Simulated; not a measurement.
The input (input.yaml):

```yaml
accuracy: low
crystal:
  lattice:
    - [6.362745, 0.0, 0.0]
    - [0.0, 6.362745, 0.0]
    - [0.0, 0.0, 6.362745]
  atoms:
    - { symbol: Zr, position: [0.5, 0.5, 0.5] }
    - { symbol: Sn, position: [0.0, 0.0, 0.0] }
    - { symbol: Pd, position: [0.25, 0.25, 0.25] }
    - { symbol: Zr, position: [0.0, 0.0, 0.5] }
    - { symbol: Sn, position: [0.5, 0.5, 0.0] }
    - { symbol: Pd, position: [0.75, 0.75, 0.25] }
    - { symbol: Zr, position: [0.0, 0.5, 0.0] }
    - { symbol: Sn, position: [0.5, 0.0, 0.5] }
    - { symbol: Pd, position: [0.75, 0.25, 0.75] }
    - { symbol: Zr, position: [0.5, 0.0, 0.0] }
    - { symbol: Sn, position: [0.0, 0.5, 0.5] }
    - { symbol: Pd, position: [0.25, 0.75, 0.75] }
    - { symbol: Zr, position: [0.7527489, 0.7463413, 0.7627076] }
basis:
  ecutwfc: 420.0
kpoints:
  mp_grid: { grid: [2, 2, 2] }
hamiltonian:
  xc: pbesol
scf:
  occupations: { method: fermi_dirac, width: 0.15 }
  lower_state_search: "off"
relax:
  f_tol: 0.08
  max_steps: 25
  adjacent_minimum: "off"
```

Command:

```bash
$ dft run input.yaml --threads 2 --pin off --max-ram 5120MiB --backend cpu --events-out ev --progress --plain --runs-dir out
```

Hardware: 2 threads of INTEL(R) XEON(R) PLATINUM 8581C CPU @ 2.10GHz (Emerald Rapids), with other jobs on the host.

Task: Roughly how long does this run take, and how much memory?

Result: 14 s, with a peak of 0.81 GiB, for 4 ionic steps.
